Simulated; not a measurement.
# CdS: response to strain

Aim: deform CdS (zz strain of +1 %) and compute stress, forces and field gradients with LAPW, PAW and all-electron datasets made for the crystal.

Computed with an electronic-structure code (DFT PBEsol, scalar-relativistic, unless a step's input says otherwise).

**1. The structure to begin with**

The structure is hexagonal, space group P6_3mc (No. 186). The conventional cell has a = 4.135 Å, b = 4.135 Å, c = 6.749 Å, α = 90.00°, β = 90.00°, γ = 120.00°. Cd (site symmetry 3m) has 4 S at 2.51 to 2.60 Å as nearest neighbours. S (site symmetry 3m) is surrounded by 4 Cd at 2.51 to 2.60 Å.

Coordinates:

```cif
data_structure
_symmetry_space_group_name_H-M 'P6_3mc'
_symmetry_Int_Tables_number 186
_cell_length_a 4.1348
_cell_length_b 4.1348
_cell_length_c 6.7490
_cell_angle_alpha 90.000
_cell_angle_beta 90.000
_cell_angle_gamma 120.000
_cell_volume 99.93
loop_
_atom_site_label
_atom_site_type_symbol
_atom_site_symmetry_multiplicity
_atom_site_Wyckoff_symbol
_atom_site_fract_x
_atom_site_fract_y
_atom_site_fract_z
_atom_site_occupancy
Cd1 Cd 2 b 0.33333 0.66667 0.00000 1
S1 S 2 b 0.33333 0.66667 0.38500 1
```

The file gives the conventional cell by its symmetry; the runs use the cell typed in the input.

Atoms are numbered in the order of the input: Cd1, Cd2, S3, S4.

**2. After the deformation**

Space group P6_3mc before, P6_3mc after.

**3. LAPW, all electrons**

File input.yaml:

```yaml
crystal:
  lattice:
    - [4.1347992034, 0.0, 0.0]
    - [-2.0673996017, 3.5808411497, 0.0]
    - [0.0, 0.0, 6.81649]
  atoms:
    - { symbol: Cd, position: [0.3333333333, 0.6666666667, 0.0] }
    - { symbol: Cd, position: [0.6666666667, 0.3333333333, 0.5] }
    - { symbol: S, position: [0.3333333333, 0.6666666667, 0.385] }
    - { symbol: S, position: [0.6666666667, 0.3333333333, 0.885] }
kpoints:
  mp_grid: { grid: [7, 7, 4] }
  band_path:
    path:
      - [0.0, 0.0, 0.0]
      - [0.5, 0.0, 0.0]
      - [0.3333333333, 0.3333333333, 0.0]
      - [0.0, 0.0, 0.0]
      - [0.0, 0.0, 0.5]
      - [0.5, 0.0, 0.5]
      - [0.3333333333, 0.3333333333, 0.5]
      - [0.0, 0.0, 0.5]
      - [0.5, 0.0, 0.5]
    npoints: 5
scf:
  occupations: { method: fermi_dirac, width: 0.01 }
hamiltonian:
  xc: pbesol
  pseudopotentials: { kind: all_electron, lapw: { basis_error: 0.001 } }
output:
  forces: true
  stress: true
  eigenvalues: true
```

Command:

```
dft run input.yaml --threads 1 --pin off --max-ram 6144MiB --backend cpu --events-out ev --progress --plain --runs-dir out
```

Log:

```text
LAPW: plane waves up to 8.093 Å⁻¹, error target 1.0e-3 eV per atom; small_component_spin mean_spin; S in spheres of 1.091 Å, 14 of its electrons in bands, Dirac shells []; Cd in spheres of 1.422 Å, 20 of its electrons in bands, Dirac shells []
Engine: dft
Pseudopotentials: kind: all_electron
Pseudopotential: Cd, LAPW, valence charge 20, Koelling and Harmon's equation, gaussian nucleus
Pseudopotential: S, LAPW, valence charge 14, Koelling and Harmon's equation, gaussian nucleus
Functional definition: PBEsol
  exchange = pbesol_x
  correlation = pbesol_c
Crystal: 4 atoms, lattice volume = 100.925 Å³
Basis set: ecut = 249.56081079891715 eV, 893 PW (Γ), exchange–correlation at level 2
Bands: 41, of which v1, the nominal top of the filled ones, is band 34 counted from 1 (33 counted from 0)
Symmetry: 12 space group operations
Space group: P63mc (ITA 186), of the structure as read, at distance tolerance 4.7e-5 Å
k-points: 24 of 196 (time reversal used)
Non-local potential: Cd, projectors of the file, none
Non-local potential: S, projectors of the file, none
Initial density: superposition of atomic densities (chi_scale 0.1, normalization cell, long waves kept (reshape's long-wave potential 0.00 eV rms))
Initial wavefunctions: plane waves of lowest kinetic energy (no species holds an atomic orbital)
Functional: x = pbesol(κ = 0.804, μ = 0.12345679012345678), c = pbesol(β = 0.046)
iter 1 solved again at ethr=3.87e-3 eV; its pass at ethr=1.00e-1 eV (dr2=2.63e0 eV) is discarded
SCF iter   1: F=—  HF=-326024.697869 eV  |F-HF|=—  |Δ(HF+E_count)|=         —  Δρ=3.60e-2  dr2=2.64e0  ethr=3.87e-3  ⟨swp⟩=2.0  Hψ=6699  notcnv=0
preconditioner: auto → Resta (q_TF=auto, 2.555 Å⁻¹)  ε∞=4.8  [insulator: Δε(μ)=1.602 eV  Ē_g=11.443 eV  σ=0.010 eV  W_gap=1.00  n_scr=34 (ndim 8)  ℏωp=22.2 eV  f_vac=0.151  D(μ)=0.00/eV (n_scr^D=0)  ε∞_Penn≈4.8]
SCF iter   2: F=—  HF=-326023.775943 eV  |F-HF|=—  |Δ(HF+E_count)|=   9.22e-1  Δρ=1.48e-2  dr2=4.00e-1  ethr=3.87e-3  ⟨swp⟩=3.0  Hψ=2944  notcnv=0
SCF iter   3: F=—  HF=-326023.690635 eV  |F-HF|=—  |Δ(HF+E_count)|=   8.53e-2  Δρ=7.81e-3  dr2=1.09e-1  ethr=5.89e-4  ⟨swp⟩=2.0  Hψ=2880  notcnv=0
iter 4 solved again at ethr=1.06e-5 eV; its pass at ethr=1.60e-4 eV (dr2=7.21e-3 eV) is discarded
SCF iter   4: F=—  HF=-326023.672913 eV  |F-HF|=—  |Δ(HF+E_count)|=         —  Δρ=2.36e-3  dr2=7.18e-3  ethr=1.06e-5  ⟨swp⟩=2.0  Hψ=5067  notcnv=0
the basis was enlarged: its passes take 73.1 KiB over the memory plan, 1 of 1 planned eigensolver slots
SCF iter   5: F=—  HF=-326023.671809 eV  |F-HF|=—  |Δ(HF+E_count)|=   1.10e-3  Δρ=7.04e-4  dr2=4.95e-4  ethr=1.06e-5  ⟨swp⟩=2.0  Hψ=2890  notcnv=0
SCF iter   6: F=—  HF=-326023.672588 eV  |F-HF|=—  |Δ(HF+E_count)|=   7.79e-4  Δρ=2.26e-4  dr2=7.52e-5  ethr=7.28e-7  ⟨swp⟩=3.0  Hψ=3004  notcnv=0
SCF iter   7: F=—  HF=-326023.672762 eV  |F-HF|=—  |Δ(HF+E_count)|=   1.74e-4  Δρ=5.24e-5  dr2=5.44e-6  ethr=1.11e-7  ⟨swp⟩=3.0  Hψ=3045  notcnv=0
SCF iter   8: F=—  HF=-326023.672778 eV  |F-HF|=—  |Δ(HF+E_count)|=   1.61e-5  Δρ=1.74e-5  dr2=6.43e-7  ethr=8.00e-9  ⟨swp⟩=3.0  Hψ=2985  notcnv=0
SCF iter   9: F=-326023.672778 eV  HF=-326023.672778 eV  |F-HF|=1.43e-8  |Δ(HF+E_count)|=   7.42e-7  Δρ=2.92e-6  dr2=1.45e-8  ethr=9.46e-10  ⟨swp⟩=3.0  Hψ=2964  notcnv=0
SCF 1 converged in 9 iterations: F = -326023.672778 eV  dr2 = 1.45e-8
NSCF: frozen V_eff on 41 k-points
SCF converged after 9 iterations
Free energy (F): -326023.672778 eV
Harris-Foulkes:  -326023.672778 eV  (|F-HF|=1.43e-8)
Internal energy: -326023.672778 eV  (E = F + TS)
E sigma→0 (E₀):  -326023.672778 eV
Fermi energy:    7.925695 eV
--- Per-component energies (eV) ---
  E_band       = -3473.008361
  E_kinetic    = 340560.737930
  E_xc         = -9637.099842
  E_electrostatic = -656947.310866  (all electrons and nuclei)
  E_smearing   = -0.000000  (= −TS)
  E_closure    = 0.000000  (closes the sum)
  E_atoms      = -326010.068184  (free atoms, spherical and without spin; not in F)
  Σ components = -326023.672778   (vs F -326023.672778, Δ=0.00e0)
  Basis errors (estimates in eV, not in F): energy 4.5e-4 per atom: plane waves 4.0e-4 (2.4e-4 summed), levels above the bands 1.2e-271, relativity 1.9e-8, radial functions 4.3e-5, core shells 2.6e-7; eigenvalues (radial functions only) 1.2e-6; not estimated: angular momenta, meshes, grids; target (lapw.basis_error) 1.0e-3; muffin-tin radii S 1.091 Å, Cd 1.422 Å
--- Forces (eV/Å), atoms counted from 1 ---
  atom   1  Cd     0.00000000     0.00000000     0.28523318
  atom   2  Cd     0.00000000    -0.00000000     0.28523318
  atom   3  S     -0.00000000     0.00000000    -0.28523877
  atom   4  S      0.00000000    -0.00000000    -0.28523877
  max |Σ_I F_I| component: 1.12e-5 eV/Å
--- Stress (GPa, compression-positive) ---
       -0.099034       0.000000       0.000000
       -0.000000      -0.099034       0.000000
        0.000000       0.000000      -2.854437
  P = ⅓ Tr σ = -1.0175 GPa (-10.175 kbar)
--- Band table (eV; the first three rows and the last of 24) ---
  k-point 0: bands = ["-196.6925", "-196.6925", "-141.7508", "-141.7508", "-141.7508", "-141.7508", "-141.7434", "-141.7434", "-93.7739", "-93.7739", "-54.8791", "-54.8786", "-54.8760", "-54.8760", "-54.8759", "-54.8759", "-4.8983", "-4.4929", "-0.2878", "-0.2878", "-0.2228", "-0.2228", "-0.2041", "0.1572", "0.1572", "0.2437", "0.2437", "0.5746", "3.1678", "6.7211", "6.7211", "7.3296", "7.3937", "7.3937", "8.4507", "10.0201", "13.7995", "13.7995", "13.9260", "14.7988", "14.8152"]
  k-point 1: bands = ["-196.6925", "-196.6925", "-141.7508", "-141.7508", "-141.7508", "-141.7508", "-141.7434", "-141.7434", "-93.7739", "-93.7739", "-54.8790", "-54.8786", "-54.8760", "-54.8760", "-54.8759", "-54.8759", "-4.8380", "-4.5506", "-0.2809", "-0.2809", "-0.2349", "-0.2349", "-0.1592", "0.1721", "0.1721", "0.2333", "0.2333", "0.3388", "3.7349", "6.3372", "6.8145", "6.8145", "7.2897", "7.2897", "9.3398", "10.0943", "13.4520", "13.8640", "13.8640", "14.2044", "14.5542"]
  k-point 2: bands = ["-196.6925", "-196.6925", "-141.7508", "-141.7508", "-141.7508", "-141.7508", "-141.7434", "-141.7434", "-93.7739", "-93.7739", "-54.8788", "-54.8788", "-54.8759", "-54.8759", "-54.8759", "-54.8759", "-4.6930", "-4.6930", "-0.2604", "-0.2604", "-0.2604", "-0.2604", "0.0118", "0.0118", "0.2049", "0.2049", "0.2049", "0.2049", "4.9576", "4.9576", "7.0468", "7.0468", "7.0468", "7.0468", "10.0809", "10.0809", "13.3266", "13.3266", "14.1226", "14.1226", "14.1226"]
  k-point 23: bands = ["-196.6925", "-196.6925", "-141.7508", "-141.7508", "-141.7508", "-141.7508", "-141.7434", "-141.7434", "-93.7739", "-93.7739", "-54.8788", "-54.8788", "-54.8763", "-54.8763", "-54.8762", "-54.8762", "-4.3730", "-4.3730", "-0.0761", "-0.0761", "-0.0473", "-0.0473", "0.1273", "0.1273", "0.1938", "0.1938", "0.6885", "0.6885", "3.3944", "3.3944", "5.0600", "5.0600", "6.2795", "6.2795", "11.5645", "11.5645", "13.3175", "13.3175", "13.8392", "13.8392", "15.9298"]
```

Run time: 54 s. Hardware: 1 thread of Arm Neoverse V2, shared host; peak memory 0.38 GiB.

In short: pressure -1.02 GPa; gap 1.06 eV, direct at Γ; largest force 0.285 eV/Å.

**4. Frozen-core PAW**

File input.yaml:

```yaml
crystal:
  lattice:
    - [4.1347992034, 0.0, 0.0]
    - [-2.0673996017, 3.5808411497, 0.0]
    - [0.0, 0.0, 6.81649]
  atoms:
    - { symbol: Cd, position: [0.3333333333, 0.6666666667, 0.0] }
    - { symbol: Cd, position: [0.6666666667, 0.3333333333, 0.5] }
    - { symbol: S, position: [0.3333333333, 0.6666666667, 0.385] }
    - { symbol: S, position: [0.6666666667, 0.3333333333, 0.885] }
kpoints:
  mp_grid: { grid: [7, 7, 4] }
scf:
  occupations: { method: fermi_dirac, width: 0.01 }
hamiltonian:
  xc: pbesol
  pseudopotentials: { kind: paw }
output:
  forces: true
  stress: true
  eigenvalues: true
  efg: { contact_densities: true }
  write_density: true
  write_potential: true
  elf: true
  volumetric_format: npy
```

Command:

```
dft run input.yaml --threads 1 --pin off --max-ram 6144MiB --backend cpu --events-out ev --progress --plain --runs-dir out
```

Log:

```text
Cd: output.efg is read without spin–orbit coupling, which moves field gradients at and beside such atoms by some per cent and up to a factor of two; PAW files take it under magnetization.noncollinear and magnetization.spin_orbit
Engine: dft
Pseudopotentials: kind: paw
Pseudopotential: Cd, paw, valence charge 20, recommended cutoff 420 eV (normal)
Pseudopotential: S, paw, valence charge 6, recommended cutoff 420 eV (normal)
Functional definition: PBEsol
  exchange = pbesol_x
  correlation = pbesol_c
Crystal: 4 atoms, lattice volume = 100.925 Å³
Basis set: ecut = 420 eV, 1967 PW (Γ), exchange–correlation on 60×60×96 points (8 copies of the dense FFT grid, shifted against one another)
Bands: 32, of which v1, the nominal top of the filled ones, is band 26 counted from 1 (25 counted from 0)
Symmetry: 12 space group operations
Space group: P63mc (ITA 186), of the structure as read, at distance tolerance 4.7e-5 Å
k-points: 24 of 196 (time reversal used)
Non-local potential: Cd, projectors of the file, l = 0: 3, l = 1: 2, l = 2: 2, l = 3: 1
Non-local potential: S, projectors of the file, l = 0: 2, l = 1: 2, l = 2: 2
PAW form: soft (Blöchl's): semilocal exchange-correlation on the pseudo side does not see the compensation charge
PAW frozen core: Cd, regenerated for the run's functional, and the local potential with it (the file was generated under x = pbe(κ = 0.804, μ = 0.2195149727645171), c = pbe(β = 0.06672455060314922))
PAW frozen core: S, regenerated for the run's functional, and the local potential with it (the file was generated under x = pbe(κ = 0.804, μ = 0.2195149727645171), c = pbe(β = 0.06672455060314922))
PAW one-centre angular grid: Cd, 590 points (default); XC on 64 Gauss nodes
PAW one-centre angular grid: S, 110 points (default); XC on 64 Gauss nodes
Initial density: superposition of atomic densities (neutral atoms: chi_scale 0, normalization atom), corrected by the library's trained network
Initial wavefunctions: pseudopotential atomic-orbital guess
Functional: x = pbesol(κ = 0.804, μ = 0.12345679012345678), c = pbesol(β = 0.046)
SCF iter   1: F=—  HF=-18140.429443 eV  |F-HF|=—  |Δ(HF+E_count)|=         —  Δρ=5.21e-3  dr2=3.71e-2  ethr=1.77e-3  ⟨swp⟩=6.2  Hψ=3154  notcnv=0
preconditioner: auto → Resta (q_TF=auto, 2.443 Å⁻¹)  ε∞=4.7  [insulator: Δε(μ)=0.988 eV  Ē_g=11.464 eV  σ=0.010 eV  W_gap=1.00  n_scr=22 (ndim 8)  ℏωp=22.2 eV  f_vac=0.133  D(μ)=0.00/eV (n_scr^D=0)  ε∞_Penn≈4.7]
SCF iter   2: F=—  HF=-18140.420287 eV  |F-HF|=—  |Δ(HF+E_count)|=   9.16e-3  Δρ=1.97e-3  dr2=6.26e-3  ethr=7.14e-5  ⟨swp⟩=2.9  Hψ=1458  notcnv=0  defer=40
SCF iter   3: F=—  HF=-18140.418708 eV  |F-HF|=—  |Δ(HF+E_count)|=   1.58e-3  Δρ=4.68e-4  dr2=2.61e-4  ethr=1.20e-5  ⟨swp⟩=2.0  Hψ=1219  notcnv=0  defer=40
SCF iter   4: F=—  HF=-18140.418776 eV  |F-HF|=—  |Δ(HF+E_count)|=   6.80e-5  Δρ=2.02e-4  dr2=5.81e-5  ethr=5.02e-7  ⟨swp⟩=2.7  Hψ=1160  notcnv=0  defer=40
SCF iter   5: F=—  HF=-18140.418803 eV  |F-HF|=—  |Δ(HF+E_count)|=   2.77e-5  Δρ=5.15e-5  dr2=3.71e-6  ethr=1.12e-7  ⟨swp⟩=2.6  Hψ=1249  notcnv=0  defer=40
SCF iter   6: F=—  HF=-18140.418811 eV  |F-HF|=—  |Δ(HF+E_count)|=   7.86e-6  Δρ=1.40e-5  dr2=2.83e-7  ethr=7.13e-9  ⟨swp⟩=2.0  Hψ=1160  notcnv=0  defer=40
SCF iter   7: F=-18140.418812 eV  HF=-18140.418812 eV  |F-HF|=4.10e-8  |Δ(HF+E_count)|=   7.07e-7  Δρ=3.19e-6  dr2=1.46e-8  ethr=1.92e-10  ⟨swp⟩=12.6  Hψ=5332  notcnv=0
SCF 1 converged in 7 iterations: F = -18140.418812 eV  dr2 = 1.46e-8
SCF converged after 7 iterations
Free energy (F): -18140.418812 eV
Harris-Foulkes:  -18140.418812 eV  (|F-HF|=4.10e-8)
Internal energy: -18140.418812 eV  (E = F + TS)
E sigma→0 (E₀):  -18140.418812 eV
Fermi energy:    7.100779 eV
--- Per-component energies (eV) ---
  E_band       = -1028.096879
  E_kinetic    = 1221.788751
  E_local      = -8088.846834  (includes V_loc(G=0)·N_el)
  E_nonlocal   = 130.913507
  E_hartree    = 3706.635736
  E_xc         = -542.039360
  E_vxc        = -615.332053  (∫ρ·V_xc dr)
  E_paw        = -9196.583102  (= ΣΔE_a)
  E_vpaw       = -1089.892791  (= ΣTr[D̂ρ^β])
  E_aug_tail   = 0.000029  (compensation charges beyond the density's cutoff)
  E_ewald      = -5373.095356
  E_core_change = 0.807818  (= ΣΔE_core)
  E_smearing   = -0.000000  (= −TS)
  E_closure    = 0.000000  (closes the sum)
  Σ components = -18140.418812   (vs F -18140.418812, Δ=0.00e0)
--- Forces (eV/Å), atoms counted from 1 ---
  atom   1  Cd    -0.00000000    -0.00000000     0.28484971
  atom   2  Cd     0.00000000     0.00000000     0.28484971
  atom   3  S     -0.00000000    -0.00000000    -0.28483847
  atom   4  S      0.00000000     0.00000000    -0.28483847
  max |Σ_I F_I| component: 2.25e-5 eV/Å
--- Stress (GPa, compression-positive) ---
       -0.124966       0.000000       0.000000
        0.000000      -0.124966      -0.000000
        0.000000       0.000000      -2.876932
  P = ⅓ Tr σ = -1.0423 GPa (-10.423 kbar)
--- PAW observables at the nuclei: V_zz in 10²¹ V/m², potentials from the cell's mean, atoms counted from 1 ---
  atom   1  Cd V_zz =    +3.796819   η = 0.0000   by run symmetry: allowed
            electrostatic potential = -7703.712947 V   contact ρ = 1034374.290275 e/Å³
  atom   2  Cd V_zz =    +3.796819   η = 0.0000   by run symmetry: allowed
            electrostatic potential = -7703.712947 V   contact ρ = 1034374.290275 e/Å³
  atom   3  S  V_zz =    -0.592037   η = 0.0000   by run symmetry: allowed
            electrostatic potential = -1633.141471 V   contact ρ = 19699.709411 e/Å³
  atom   4  S  V_zz =    -0.592037   η = 0.0000   by run symmetry: allowed
            electrostatic potential = -1633.141471 V   contact ρ = 19699.709411 e/Å³
--- Band table (eV; the first three rows and the last of 24) ---
  k-point 0: bands = ["-94.5985", "-94.5984", "-55.7028", "-55.7022", "-55.6996", "-55.6996", "-55.6995", "-55.6995", "-5.7234", "-5.3180", "-1.1108", "-1.1108", "-1.0458", "-1.0458", "-1.0270", "-0.6655", "-0.6655", "-0.5789", "-0.5789", "-0.2481", "2.3422", "5.8965", "5.8965", "6.5052", "6.5692", "6.5692", "7.6254", "9.1946", "12.9739", "12.9739", "13.1002", "13.9736"]
  k-point 1: bands = ["-94.5984", "-94.5984", "-55.7027", "-55.7023", "-55.6996", "-55.6996", "-55.6996", "-55.6996", "-5.6631", "-5.3757", "-1.1038", "-1.1038", "-1.0579", "-1.0579", "-0.9821", "-0.6505", "-0.6505", "-0.5893", "-0.5893", "-0.4840", "2.9095", "5.5124", "5.9899", "5.9899", "6.4652", "6.4652", "8.5147", "9.2688", "12.6264", "13.0385", "13.0385", "13.3793"]
  k-point 2: bands = ["-94.5984", "-94.5984", "-55.7025", "-55.7025", "-55.6996", "-55.6996", "-55.6996", "-55.6996", "-5.5181", "-5.5181", "-1.0834", "-1.0834", "-1.0834", "-1.0834", "-0.8112", "-0.8112", "-0.6177", "-0.6177", "-0.6177", "-0.6177", "4.1326", "4.1326", "6.2222", "6.2222", "6.2222", "6.2222", "9.2556", "9.2556", "12.5014", "12.5014", "13.2971", "13.2971"]
  k-point 23: bands = ["-94.5984", "-94.5984", "-55.7025", "-55.7025", "-55.7000", "-55.7000", "-55.6999", "-55.6999", "-5.1983", "-5.1983", "-0.8989", "-0.8989", "-0.8701", "-0.8701", "-0.6955", "-0.6955", "-0.6288", "-0.6288", "-0.1342", "-0.1342", "2.5690", "2.5690", "4.2349", "4.2349", "5.4547", "5.4547", "10.7388", "10.7388", "12.4922", "12.4922", "13.0138", "13.0138"]
```

Wall time 9 s (1 thread of Arm Neoverse V2, shared host); peak memory 0.38 GiB.

In short: pressure -1.04 GPa; gap on the k mesh 1.06 eV; largest force 0.285 eV/Å; Vzz Cd1 3.80 (η = 0.00), S3 -0.59 (η = 0.00) (10²¹ V/m²).

Density in a lattice plane of the grid's cell (edges 4.13 and 6.82 Å, at 0.333 of the third edge), which holds Cd and S.

Values in e/Å³, 12 rows by 8 columns:
```
 0.22  0.14  0.15  0.32  0.99  0.59  0.94  0.74
 0.15  0.06  0.08  0.24  0.86  0.93  1.06  0.61
 0.07  0.03  0.03  0.10  0.35  0.69  0.60  0.24
 0.04  0.02  0.03  0.07  0.20  0.40  0.34  0.14
 0.09  0.05  0.06  0.14  1.21  6.33  4.39  0.54
 0.18  0.14  0.15  0.27  3.91 22.16 15.37  1.42
 0.22  0.25  0.24  0.24  1.22  6.32  4.39  0.57
 0.15  0.20  0.19  0.13  0.16  0.29  0.25  0.13
 0.07  0.09  0.09  0.06  0.04  0.04  0.04  0.04
 0.04  0.06  0.06  0.04  0.03  0.03  0.03  0.03
 0.09  0.12  0.11  0.09  0.11  0.15  0.14  0.10
 0.18  0.21  0.20  0.21  0.47  0.81  0.72  0.35
```
Columns run along the first of these edges and rows up along the second, over one cell in 8 and 12 even steps from the bottom left corner. Atoms in the plane (fractional): Cd at (0.67, 0.50), S at (0.67, 0.89).

ELF in the same plane.

Ten even steps from ' ' (0.02) to '@' (0.88):
```
--........==%%@@%%++**@@@@##
==......::**@@@@++    ##@@%%
++..  ..::**@@@@**..::##@@%%
==..    ::++%%@@@@@@@@@@@@##
::      ..--**%%@@@@@@@@##++
          ..::--========--::
            ................
..        ....::======--::..
..::--::....::==**%%##++--..
::==++++--..::==##@@@@**==::
--**####++::..==**%%##++--..
==######**--..::==++==--::::
++**####**==....::::::::..::
==++****++--..............::
::--====--::              ..
  ........                  
    ....                    
..............::======--::..
............--**##%%%%##++--
::........--**@@@@@@@@@@%%++
```
Columns run along the first of these edges and rows up along the second, over one cell in 14 and 20 even steps from the bottom left corner. Atoms in the plane (fractional): Cd at (0.67, 0.50), S at (0.67, 0.89).

Both are smooth fields of the valence electrons: close to the nuclei they are not physical.

Outside the cores ELF peaks at 0.89 in the shell around S, 0.9 Å from S.

[end of part 1 of 2]
